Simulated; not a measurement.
**CH₆NO₂Sb: single points with varied inputs**

Aim: run CH₆NO₂Sb under a spread of inputs, and see what each costs and gives.

Program: an electronic-structure code, Gaussian basis. Level of theory: the settings change from run to run. These are calculated values, not measurements.

### 1 The relaxed structure

An earlier PBE0-D4 in a triple-zeta def2 set relaxation fixed the geometry. Sb takes a core potential in def2 sets; no spin-orbit term is included.

SMILES `OC(O)[NH][SbH2]`, 11 atoms, charge 0, spin multiplicity 1.

Atoms are counted from 1 here; the program's logs count them from 0.

Bond lengths: O1–C2 1.428 Å, O1–H6 0.961 Å, C2–O3 1.387 Å, C2–N4 1.411 Å, C2–H7 1.103 Å, O3–H8 0.962 Å, N4–Sb5 2.050 Å, N4–H9 1.009 Å, Sb5–H10 1.725 Å, Sb5–H11 1.714 Å. Angles: C2–O1–H6 108.5°, O1–C2–O3 104.7°, O1–C2–N4 115.4°, O1–C2–H7 108.5°, O3–C2–N4 108.0°, O3–C2–H7 111.5°, N4–C2–H7 108.7°, C2–O3–H8 107.1°, C2–N4–Sb5 115.9°, C2–N4–H9 112.9°, Sb5–N4–H9 116.3°, N4–Sb5–H10 97.1°, N4–Sb5–H11 91.1°, H10–Sb5–H11 89.7°.

### 2 wPBEh/def2-SVP

Options: the search for lower states set to off.

in.yaml

```yaml
crystal:
  periodic: [false, false, false]
  atoms:
    - {symbol: O, position_ang: [-1.544242, 0.131896, 0.481588]}
    - {symbol: C, position_ang: [-0.242590, -0.230194, 0.942631]}
    - {symbol: O, position_ang: [-0.253329, -1.616885, 0.971219]}
    - {symbol: N, position_ang: [0.827068, 0.180833, 0.120139]}
    - {symbol: Sb, position_ang: [0.703473, -0.371765, -1.850345]}
    - {symbol: H, position_ang: [-1.629769, 1.088230, 0.528221]}
    - {symbol: H, position_ang: [-0.097489, 0.194016, 1.950253]}
    - {symbol: H, position_ang: [-1.154318, -1.888356, 1.171805]}
    - {symbol: H, position_ang: [1.118537, 1.129694, 0.300320]}
    - {symbol: H, position_ang: [0.052162, 1.109945, -2.446721]}
    - {symbol: H, position_ang: [2.285895, 0.215484, -2.148512]}
basis:
  gaussian: {orbitals: def2-SVP}
hamiltonian: {xc: {name: wPBEh}}
scf: {lower_state_search: off}
output: {forces: true}
```

On the command line:

```sh
$ dft run in.yaml --threads 4 --pin off --events-out ev --progress --plain --max-ram 10444MiB
```

The log of the run:

```text
Functional definition: wPBEh
  name "wPBEh"
  cite "Heyd, Scuseria & Ernzerhof, J. Chem. Phys. 118, 8207 (2003) doi:10.1063/1.1564060"
  cite "Krukau, Vydrov, Izmaylov & Scuseria, J. Chem. Phys. 125, 224106 (2006) doi:10.1063/1.2404663"
  cite "Heyd & Scuseria, J. Chem. Phys. 120, 7274 (2004) doi:10.1063/1.1668634"
  cite "Ernzerhof & Perdew, J. Chem. Phys. 109, 3313 (1998) doi:10.1063/1.476928"
  cite "Perdew, Burke & Ernzerhof, Phys. Rev. Lett. 77, 3865 (1996) doi:10.1103/PhysRevLett.77.3865"
  parent pbe
  parameter a = 0.25
  parameter omega = 0.11/bohr
  exchange = wpbe_x - a*pbe_x_sr(omega) + a*exact_x_sr(omega)
  correlation = pbe_c
these checks for a lower state are left out or cut short: stability, starts, cluster_reference, orbital_swaps, neighbouring_geometries, increment
1192 factors; integrals over basis functions are off by at most 1.3e-3 eV
94 factors; integrals over basis functions are off by at most 3.7e-7 eV
mean field evaluation 1: about -13235.7950 eV, gradient 6.5e1 eV
mean field evaluation 2: about -13218.3568 eV, gradient 1.1e2 eV
mean field evaluation 4: about -13243.6689 eV, gradient 8.5e0 eV
mean field evaluation 8: about -13244.0760 eV, gradient 4.9e-1 eV
mean field evaluation 16: about -13244.0765 eV, gradient 1.3e-4 eV
mean field -13244.07646605 eV, -486.7108329698 hartree, gradient 1.1e-6 eV, S^2 0.000000; 0 other end points of the search recorded, 0 dependent functions left out
the calculation of the forces begins
reference -13244.07650223 eV, -486.7108342996 hartree; 29, 29 occupied and 83, 83 virtual orbitals, 1192 factors
Total energy: -13244.07650223 eV, -486.7108342996 hartree
Atom 0 at    -1.544242     0.131896     0.481588 Å, force     0.212339    -0.158366     0.023743 eV/Å
Atom 1 at    -0.242590    -0.230194     0.942631 Å, force    -0.274602    -0.407074    -0.306954 eV/Å
Atom 2 at    -0.253329    -1.616885     0.971219 Å, force     0.133898     0.148571    -0.036171 eV/Å
Atom 3 at     0.827068     0.180833     0.120139 Å, force    -0.114187     0.002636     0.378909 eV/Å
Atom 4 at     0.703473    -0.371765    -1.850345 Å, force    -0.108781    -0.337719    -0.343910 eV/Å
Atom 5 at    -1.629769     1.088230     0.528221 Å, force    -0.011435     0.134240     0.012041 eV/Å
Atom 6 at    -0.097489     0.194016     1.950253 Å, force     0.072606     0.162815     0.295426 eV/Å
Atom 7 at    -1.154318    -1.888356     1.171805 Å, force    -0.119788     0.007148     0.022037 eV/Å
Atom 8 at     1.118537     1.129694     0.300320 Å, force     0.125919     0.259273     0.055833 eV/Å
Atom 9 at     0.052162     1.109945    -2.446721 Å, force    -0.040649     0.135136    -0.066874 eV/Å
Atom 10 at     2.285895     0.215484    -2.148512 Å, force     0.124680     0.053341    -0.034080 eV/Å
Dipole moment:    -0.205621     0.432386     0.145035 e Å
Checks for a lower state left out: stability, starts, cluster_reference, orbital_swaps, neighbouring_geometries, increment
```

Wall time 1.6 s (4 threads of Arm Neoverse V1, shared host).

Largest force 0.579 eV/Å, dipole 2.40 D.

### 3 BLYP/def2-SVPD

Options: multiplicity 3, a point charge of 0.50 e beside it, D3(BJ) dispersion, high accuracy.

Edit in.yaml of step 2 so:

```diff
@@ -15,5 +15,6 @@
 basis:
-  gaussian: {orbitals: def2-SVP}
-hamiltonian: {xc: {name: wPBEh}}
-scf: {lower_state_search: off}
+  gaussian: {orbitals: def2-SVPD, point_charges: [{charge: 0.50, position_ang: [5.023, -0.491, -0.812]}]}
+magnetization: {spin_polarized: true, initial_magnetization: 2}
+hamiltonian: {xc: {name: BLYP}, dispersion: d3bj}
+accuracy: high
 output: {forces: true}
```

The command is unchanged.

The log of the run:

```text
Functional definition: BLYP
  name "BLYP"
  cite "Becke, Phys. Rev. A 38, 3098 (1988) doi:10.1103/PhysRevA.38.3098"
  cite "Lee, Yang & Parr, Phys. Rev. B 37, 785 (1988) doi:10.1103/PhysRevB.37.785"
  parameter beta = 0.0042
  parameter a = 0.04918
  parameter b = 0.132
  parameter c = 0.2533
  parameter d = 0.349
  exchange = b88_x(beta = beta)
  correlation = lyp_c(a = a, b = b, c = c, d = d)
3599 factors; integrals over basis functions are off by at most 3.5e-9 eV
mean field evaluation 1: about -13227.6141 eV, gradient 6.3e1 eV
mean field evaluation 2: about -13065.1545 eV, gradient 1.7e2 eV
mean field evaluation 4: about -13233.4908 eV, gradient 3.5e1 eV
mean field evaluation 8: about -13243.3475 eV, gradient 6.8e0 eV
mean field evaluation 16: about -13243.7322 eV, gradient 9.5e-1 eV
mean field evaluation 32: about -13241.6957 eV, gradient 7.0e0 eV
mean field evaluation 64: about -13243.2120 eV, gradient 3.8e-1 eV
mean field -13243.73885787 eV, -486.6984260979 hartree, gradient 1.2e-8 eV, S^2 2.003512; 8 other end points of the search recorded, 0 dependent functions left out
the calculation of the forces begins
reference -13243.73891804 eV, -486.6984283095 hartree; 30, 28 occupied and 136, 138 virtual orbitals, 3599 factors
Total energy: -13244.27371419 eV, -486.7180817052 hartree
Atom 0 at    -1.544242     0.131896     0.481588 Å, force    -0.191050    -0.359583    -0.461348 eV/Å
Atom 1 at    -0.242590    -0.230194     0.942631 Å, force    -0.340090    -0.384388     1.043089 eV/Å
Atom 2 at    -0.253329    -1.616885     0.971219 Å, force     0.779716    -0.594982    -0.079299 eV/Å
Atom 3 at     0.827068     0.180833     0.120139 Å, force    -0.083208     0.783310     1.309078 eV/Å
Atom 4 at     0.703473    -0.371765    -1.850345 Å, force    -0.300270    -1.483985    -3.591300 eV/Å
Atom 5 at    -1.629769     1.088230     0.528221 Å, force    -0.235192     0.921552     0.032562 eV/Å
Atom 6 at    -0.097489     0.194016     1.950253 Å, force    -0.102338     0.139315     0.357958 eV/Å
Atom 7 at    -1.154318    -1.888356     1.171805 Å, force    -0.699937    -0.346323     0.296401 eV/Å
Atom 8 at     1.118537     1.129694     0.300320 Å, force     1.111892     1.081451     0.548981 eV/Å
Atom 9 at     0.052162     1.109945    -2.446721 Å, force    -0.692925     0.201197     0.157380 eV/Å
Atom 10 at     2.285895     0.215484    -2.148512 Å, force     0.874016     0.018737     0.428782 eV/Å
Dipole moment:    -0.655437     0.301517     0.472946 e Å
```

Wall time 26 s (4 threads of Arm Neoverse V1, shared host); peak memory 0.97 GiB.

Largest force 3.897 eV/Å, dipole 4.14 D, ⟨S²⟩ 2.004.

### 4 B2GP-PLYP/def2-SVP

Set apart from the defaults: high accuracy.

Edit in.yaml of step 3 so:

```diff
@@ -15,6 +15,4 @@
 basis:
-  gaussian: {orbitals: def2-SVPD, point_charges: [{charge: 0.50, position_ang: [5.023, -0.491, -0.812]}]}
-magnetization: {spin_polarized: true, initial_magnetization: 2}
-hamiltonian: {xc: {name: BLYP}, dispersion: d3bj}
+  gaussian: {orbitals: def2-SVP}
+hamiltonian: {xc: {name: B2GP-PLYP}}
 accuracy: high
-output: {forces: true}
```

Launched as before.

The log of the run:

```text
Functional definition: B2GP-PLYP
  name "B2GP-PLYP"
  cite "Karton, Tarnopolsky, Lamère, Schatz & Martin, J. Phys. Chem. A 112, 12868 (2008) doi:10.1021/jp801805p"
  cite "Becke, Phys. Rev. A 38, 3098 (1988) doi:10.1103/PhysRevA.38.3098"
  cite "Lee, Yang & Parr, Phys. Rev. B 37, 785 (1988) doi:10.1103/PhysRevB.37.785"
  parameter a = 0.65
  parameter c = 0.36
  exchange = (1 - a)*b88_x + a*exact_x
  correlation = (1 - c)*lyp_c + c*(mp2_os + mp2_ss)
2795 factors; integrals over basis functions are off by at most 5.1e-9 eV
mean field evaluation 1: about -13218.7767 eV, gradient 5.1e1 eV
mean field evaluation 2: about -13218.7819 eV, gradient 5.1e1 eV
mean field evaluation 4: about -13223.7110 eV, gradient 2.8e0 eV
mean field evaluation 8: about -13223.7330 eV, gradient 3.0e-1 eV
mean field evaluation 16: about -13223.7333 eV, gradient 1.3e-4 eV
mean field -13223.73330346 eV, -485.9632355338 hartree, gradient 4.7e-8 eV, S^2 0.000000; 0 other end points of the search recorded, 0 dependent functions left out
8 core orbitals not correlated: weight in the atoms' cores, before any rotation towards them, 1.000 or more for the frozen orbitals, at most 0.000 for the correlated occupied ones
reference -13223.73332380 eV, -485.9632362812 hartree; 21, 21 occupied and 83, 83 virtual orbitals, 2795 factors
second order -25.22333672 eV of doubles, -0.00000000 eV of singles
Total energy: -13232.81372502 eV, -486.2969348710 hartree
```

Run time: 6 s. Hardware: 4 threads of Arm Neoverse V1, shared host; peak memory 0.5 GiB.

### 5 B3LYP/def2-SVP

Options: charge +1, multiplicity 2, atoms shaken by 0.15 Å, high accuracy, the search for lower states set to full.

in.yaml

```yaml
crystal:
  periodic: [false, false, false]
  atoms:
    - {symbol: O, position_ang: [-1.591658, 0.264975, 0.455256]}
    - {symbol: C, position_ang: [0.009079, -0.204479, 0.875865]}
    - {symbol: O, position_ang: [-0.261185, -1.563039, 0.847367]}
    - {symbol: N, position_ang: [0.789278, 0.193955, 0.094150]}
    - {symbol: Sb, position_ang: [0.607956, -0.496400, -1.696979]}
    - {symbol: H, position_ang: [-1.623317, 1.297281, 0.564648]}
    - {symbol: H, position_ang: [0.026160, 0.183247, 2.088209]}
    - {symbol: H, position_ang: [-1.064380, -2.006588, 1.312675]}
    - {symbol: H, position_ang: [0.899748, 1.088387, 0.345247]}
    - {symbol: H, position_ang: [0.115611, 0.974796, -2.311572]}
    - {symbol: H, position_ang: [2.336330, 0.531721, -1.958726]}
basis:
  gaussian: {orbitals: def2-SVP}
total_charge: 1
magnetization: {spin_polarized: true, initial_magnetization: 1}
hamiltonian: {xc: {name: B3LYP}}
accuracy: high
scf: {lower_state_search: full}
output: {forces: true}
```

Launched as before.

The log of the run:

```text
Functional definition: B3LYP
  name "B3LYP"
  cite "Stephens, Devlin, Chabalowski & Frisch, J. Phys. Chem. 98, 11623 (1994) doi:10.1021/j100096a001"
  cite "Becke, Phys. Rev. A 38, 3098 (1988) doi:10.1103/PhysRevA.38.3098"
  cite "Lee, Yang & Parr, Phys. Rev. B 37, 785 (1988) doi:10.1103/PhysRevB.37.785"
  cite "Vosko, Wilk & Nusair, Can. J. Phys. 58, 1200 (1980) doi:10.1139/p80-159"
  parameter a0 = 0.2
  parameter ax = 0.72
  parameter ac = 0.81
  exchange = (1 - a0 - ax)*slater_x + ax*b88_x + a0*exact_x
  correlation = (1 - ac)*vwn_rpa_c + ac*lyp_c
2790 factors; integrals over basis functions are off by at most 3.4e-9 eV
mean field evaluation 1: about -13215.7474 eV, gradient 7.5e1 eV
mean field evaluation 2: about -13216.0050 eV, gradient 7.5e1 eV
mean field evaluation 4: about -13228.0119 eV, gradient 4.7e1 eV
mean field evaluation 8: about -13239.9231 eV, gradient 2.5e0 eV
mean field evaluation 16: about -13240.1082 eV, gradient 3.7e-1 eV
mean field evaluation 32: about -13240.1224 eV, gradient 3.5e-3 eV
mean field evaluation 64: about -13239.9853 eV, gradient 2.2e0 eV
mean field evaluation 96: about -13108.8966 eV, gradient 1.4e2 eV
mean field evaluation 128: about -13240.1224 eV, gradient 4.6e-5 eV
mean field evaluation 160: about -13240.1219 eV, gradient 9.5e-2 eV
mean field evaluation 192: about -13240.1224 eV, gradient 5.1e-7 eV
mean field -13240.12235272 eV, -486.5655219854 hartree, gradient 3.0e-8 eV, S^2 0.775164; 7 other end points of the search recorded, 0 dependent functions left out
the calculation of the forces begins
reference -13240.12239366 eV, -486.5655234897 hartree; 29, 28 occupied and 83, 84 virtual orbitals, 2790 factors
Total energy: -13240.12239366 eV, -486.5655234897 hartree
Atom 0 at    -1.591658     0.264975     0.455256 Å, force     0.706385     3.124292     0.419723 eV/Å
Atom 1 at     0.009079    -0.204479     0.875865 Å, force   -11.003510    -7.447275    13.597678 eV/Å
Atom 2 at    -0.261185    -1.563039     0.847367 Å, force    -0.043474    -0.804819     0.283699 eV/Å
Atom 3 at     0.789278     0.193955     0.094150 Å, force     6.866793     2.616714    -5.158286 eV/Å
Atom 4 at     0.607956    -0.496400    -1.696979 Å, force     2.137207    -1.616212    -4.991133 eV/Å
Atom 5 at    -1.623317     1.297281     0.564648 Å, force    -0.330610    -2.269469    -0.256416 eV/Å
Atom 6 at     0.026160     0.183247     2.088209 Å, force    -0.103928    -0.532784    -3.024668 eV/Å
Atom 7 at    -1.064380    -2.006588     1.312675 Å, force     1.659446     1.917114    -0.859964 eV/Å
Atom 8 at     0.899748     1.088387     0.345247 Å, force     1.813738     5.236535     0.148041 eV/Å
Atom 9 at     0.115611     0.974796    -2.311572 Å, force    -0.479795     0.997590    -0.126216 eV/Å
Atom 10 at     2.336330     0.531721    -1.958726 Å, force    -1.222252    -1.221688    -0.032459 eV/Å
Dipole moment:    -0.171961     0.519124     0.708946 e Å
```

It took 32 s on 4 threads of Arm Neoverse V1, shared host; peak memory 0.79 GiB.

Largest force 19.011 eV/Å, ⟨S²⟩ 0.775.

### 6 MP2/STO-3G

in.yaml

```yaml
crystal:
  periodic: [false, false, false]
  atoms:
    - {symbol: O, position_ang: [-1.544242, 0.131896, 0.481588]}
    - {symbol: C, position_ang: [-0.242590, -0.230194, 0.942631]}
    - {symbol: O, position_ang: [-0.253329, -1.616885, 0.971219]}
    - {symbol: N, position_ang: [0.827068, 0.180833, 0.120139]}
    - {symbol: Sb, position_ang: [0.703473, -0.371765, -1.850345]}
    - {symbol: H, position_ang: [-1.629769, 1.088230, 0.528221]}
    - {symbol: H, position_ang: [-0.097489, 0.194016, 1.950253]}
    - {symbol: H, position_ang: [-1.154318, -1.888356, 1.171805]}
    - {symbol: H, position_ang: [1.118537, 1.129694, 0.300320]}
    - {symbol: H, position_ang: [0.052162, 1.109945, -2.446721]}
    - {symbol: H, position_ang: [2.285895, 0.215484, -2.148512]}
basis:
  gaussian: {orbitals: STO-3G}
hamiltonian: {xc: {name: HF}}
correlation: {method: mp2}
output: {forces: true}
```

Same command.

The log of the run:

```text
Functional definition: HF
  name "HF"
  cite "Fock, Z. Phys. 61, 126 (1930) doi:10.1007/BF01340294"
  parent pbe
  exchange = exact_x
  correlation = 0
659 factors; integrals over basis functions are off by at most 3.8e-5 eV
mean field evaluation 1: about -176697.8424 eV, gradient 3.1e1 eV
mean field evaluation 2: about -176698.0776 eV, gradient 3.1e1 eV
mean field evaluation 4: about -176701.2800 eV, gradient 1.5e0 eV
mean field evaluation 8: about -176701.2925 eV, gradient 4.8e-4 eV
mean field -176701.29247522 eV, -6493.6527260264 hartree, gradient 1.0e-6 eV, S^2 0.000000; 0 other end points of the search recorded, 0 dependent functions left out
22 core orbitals not correlated: weight in the atoms' cores, before any rotation towards them, 1.000 or more for the frozen orbitals, at most 0.000 for the correlated occupied ones
reference -176701.29247522 eV, -6493.6527260264 hartree; 21, 21 occupied and 10, 10 virtual orbitals, 659 factors
second order -5.33518605 eV of doubles, -0.00000000 eV of singles
the calculation of the forces begins
Total energy: -176706.62766126 eV, -6493.8487904973 hartree
Atom 0 at    -1.544242     0.131896     0.481588 Å, force    -2.050611    -2.974416    -1.109498 eV/Å
Atom 1 at    -0.242590    -0.230194     0.942631 Å, force    -1.398591     1.418863     1.705063 eV/Å
Atom 2 at    -0.253329    -1.616885     0.971219 Å, force     3.392687    -2.562766    -0.816221 eV/Å
Atom 3 at     0.827068     0.180833     0.120139 Å, force     1.896291    -1.283904    -2.846288 eV/Å
Atom 4 at     0.703473    -0.371765    -1.850345 Å, force     0.702911     1.457465     0.000313 eV/Å
Atom 5 at    -1.629769     1.088230     0.528221 Å, force     0.225935     3.094886     0.398298 eV/Å
Atom 6 at    -0.097489     0.194016     1.950253 Å, force     0.308631     0.616157     1.140295 eV/Å
Atom 7 at    -1.154318    -1.888356     1.171805 Å, force    -2.907174    -0.260529     0.644809 eV/Å
Atom 8 at     1.118537     1.129694     0.300320 Å, force     0.338391     1.765292     0.399390 eV/Å
Atom 9 at     0.052162     1.109945    -2.446721 Å, force     0.296935    -0.829956     0.386914 eV/Å
Atom 10 at     2.285895     0.215484    -2.148512 Å, force    -0.805405    -0.441092     0.096924 eV/Å
Dipole moment:    -0.123841     0.536448     0.054038 e Å
```

It took 0.75 s on 4 threads of Arm Neoverse V1, shared host.

Largest force 4.329 eV/Å, dipole 2.66 D.

### 7 PBE0/def2-mTZVPP

This run has charge +1, multiplicity 2, D3(BJ) with three-body dispersion, high accuracy.

Edit in.yaml of step 6 so:

```diff
@@ -15,5 +15,7 @@
 basis:
-  gaussian: {orbitals: STO-3G}
-hamiltonian: {xc: {name: HF}}
-correlation: {method: mp2}
+  gaussian: {orbitals: def2-mTZVPP}
+total_charge: 1
+magnetization: {spin_polarized: true, initial_magnetization: 1}
+hamiltonian: {xc: {name: PBE0}, dispersion: d3bjatm}
+accuracy: high
 output: {forces: true}
```

The command is unchanged.

The log of the run:

```text
Functional definition: PBE0
  name "PBE0"
  cite "Adamo & Barone, J. Chem. Phys. 110, 6158 (1999) doi:10.1063/1.478522"
  cite "Perdew, Burke & Ernzerhof, Phys. Rev. Lett. 77, 3865 (1996) doi:10.1103/PhysRevLett.77.3865"
  parent pbe
  parameter a = 0.25
  parameter kappa = 0.804
  parameter beta = 0.06672455060314922
  exchange = (1 - a)*pbe_x(kappa = kappa, mu = beta*pi^2/3) + a*exact_x
  correlation = pbe_c(beta = beta)
3419 factors; integrals over basis functions are off by at most 5.9e-9 eV
mean field evaluation 1: about -13221.3866 eV, gradient 7.3e1 eV
mean field evaluation 2: about -13045.5318 eV, gradient 1.7e2 eV
mean field evaluation 4: about -13239.8082 eV, gradient 2.1e1 eV
mean field evaluation 8: about -13242.1193 eV, gradient 1.3e0 eV
mean field evaluation 16: about -13242.2322 eV, gradient 1.1e-2 eV
mean field evaluation 32: about -13242.2073 eV, gradient 1.4e0 eV
mean field -13242.23217862 eV, -486.6430566569 hartree, gradient 2.1e-8 eV, S^2 0.760058; 4 other end points of the search recorded, 0 dependent functions left out
the calculation of the forces begins
reference -13242.23218172 eV, -486.6430567709 hartree; 29, 28 occupied and 128, 129 virtual orbitals, 3419 factors
Total energy: -13242.44854247 eV, -486.6510078819 hartree
Atom 0 at    -1.544242     0.131896     0.481588 Å, force     1.459090     0.170725    -0.744153 eV/Å
Atom 1 at    -0.242590    -0.230194     0.942631 Å, force    -1.644429    -1.493535     2.251986 eV/Å
Atom 2 at    -0.253329    -1.616885     0.971219 Å, force     0.583107     0.703811    -0.462927 eV/Å
Atom 3 at     0.827068     0.180833     0.120139 Å, force    -1.003224     0.975029    -0.963494 eV/Å
Atom 4 at     0.703473    -0.371765    -1.850345 Å, force     0.525992    -0.676725    -1.123624 eV/Å
Atom 5 at    -1.629769     1.088230     0.528221 Å, force    -0.370237     0.357089     0.153156 eV/Å
Atom 6 at    -0.097489     0.194016     1.950253 Å, force    -0.007803     0.026662    -0.110270 eV/Å
Atom 7 at    -1.154318    -1.888356     1.171805 Å, force    -0.172644    -0.190113     0.198934 eV/Å
Atom 8 at     1.118537     1.129694     0.300320 Å, force     1.016821     0.188148     0.434514 eV/Å
Atom 9 at     0.052162     1.109945    -2.446721 Å, force    -0.260012    -0.022021     0.251138 eV/Å
Atom 10 at     2.285895     0.215484    -2.148512 Å, force    -0.126661    -0.039071     0.114741 eV/Å
Dipole moment:    -0.120770     0.712352     0.345256 e Å
```

Wall time 18 s (4 threads of Arm Neoverse V1, shared host); peak memory 1 GiB.

Largest force 3.163 eV/Å, ⟨S²⟩ 0.760.

### 8 r2SCANh/def2-TZVP

This run has D3(BJ) with three-body dispersion.

Edit in.yaml of step 7 so:

```diff
@@ -15,7 +15,3 @@
 basis:
-  gaussian: {orbitals: def2-mTZVPP}
-total_charge: 1
-magnetization: {spin_polarized: true, initial_magnetization: 1}
-hamiltonian: {xc: {name: PBE0}, dispersion: d3bjatm}
-accuracy: high
-output: {forces: true}
+  gaussian: {orbitals: def2-TZVP}
+hamiltonian: {xc: {name: r2SCANh}, dispersion: d3bjatm}
```

Same command.

The log of the run:

```text
Functional definition: r2SCANh
  name "r2SCANh"
  cite "Bursch, Neugebauer, Ehlert & Grimme, J. Chem. Phys. 156, 134105 (2022) doi:10.1063/5.0086040"
  cite "Furness, Kaplan, Ning, Perdew & Sun, J. Phys. Chem. Lett. 11, 8208 (2020) doi:10.1021/acs.jpclett.0c02405"
  cite "Furness, Kaplan, Ning, Perdew & Sun, J. Phys. Chem. Lett. 11, 9248 (2020) doi:10.1021/acs.jpclett.0c03077"
  parent r2scan
  parameter a = 0.1
  parameter k0 = 0.174
  parameter k1 = 0.065
  parameter a1 = 4.9479
  exchange = (1 - a)*r2scan_x(k0 = k0, k1 = k1, a1 = a1) + a*exact_x
  correlation = r2scan_c
1287 factors; their error is unknown
mean field evaluation 1: about -13246.6518 eV, gradient 7.7e1 eV
mean field evaluation 2: about -13207.5631 eV, gradient 1.5e2 eV
mean field evaluation 4: about -13256.8482 eV, gradient 1.5e1 eV
mean field evaluation 8: about -13257.1972 eV, gradient 1.0e-1 eV
mean field evaluation 16: about -13257.2494 eV, gradient 1.5e-4 eV
mean field -13257.24944520 eV, -487.1949310246 hartree, gradient 7.2e-6 eV, S^2 0.000000; 0 other end points of the search recorded, 0 dependent functions left out
reference -13257.24945782 eV, -487.1949314885 hartree; 29, 29 occupied and 181, 181 virtual orbitals, 1287 factors
Total energy: -13257.32182534 eV, -487.1975909459 hartree
```

It took 3.9 s on 4 threads of Arm Neoverse V1, shared host; peak memory 0.41 GiB.

(Part 1 of 2 ends here.)
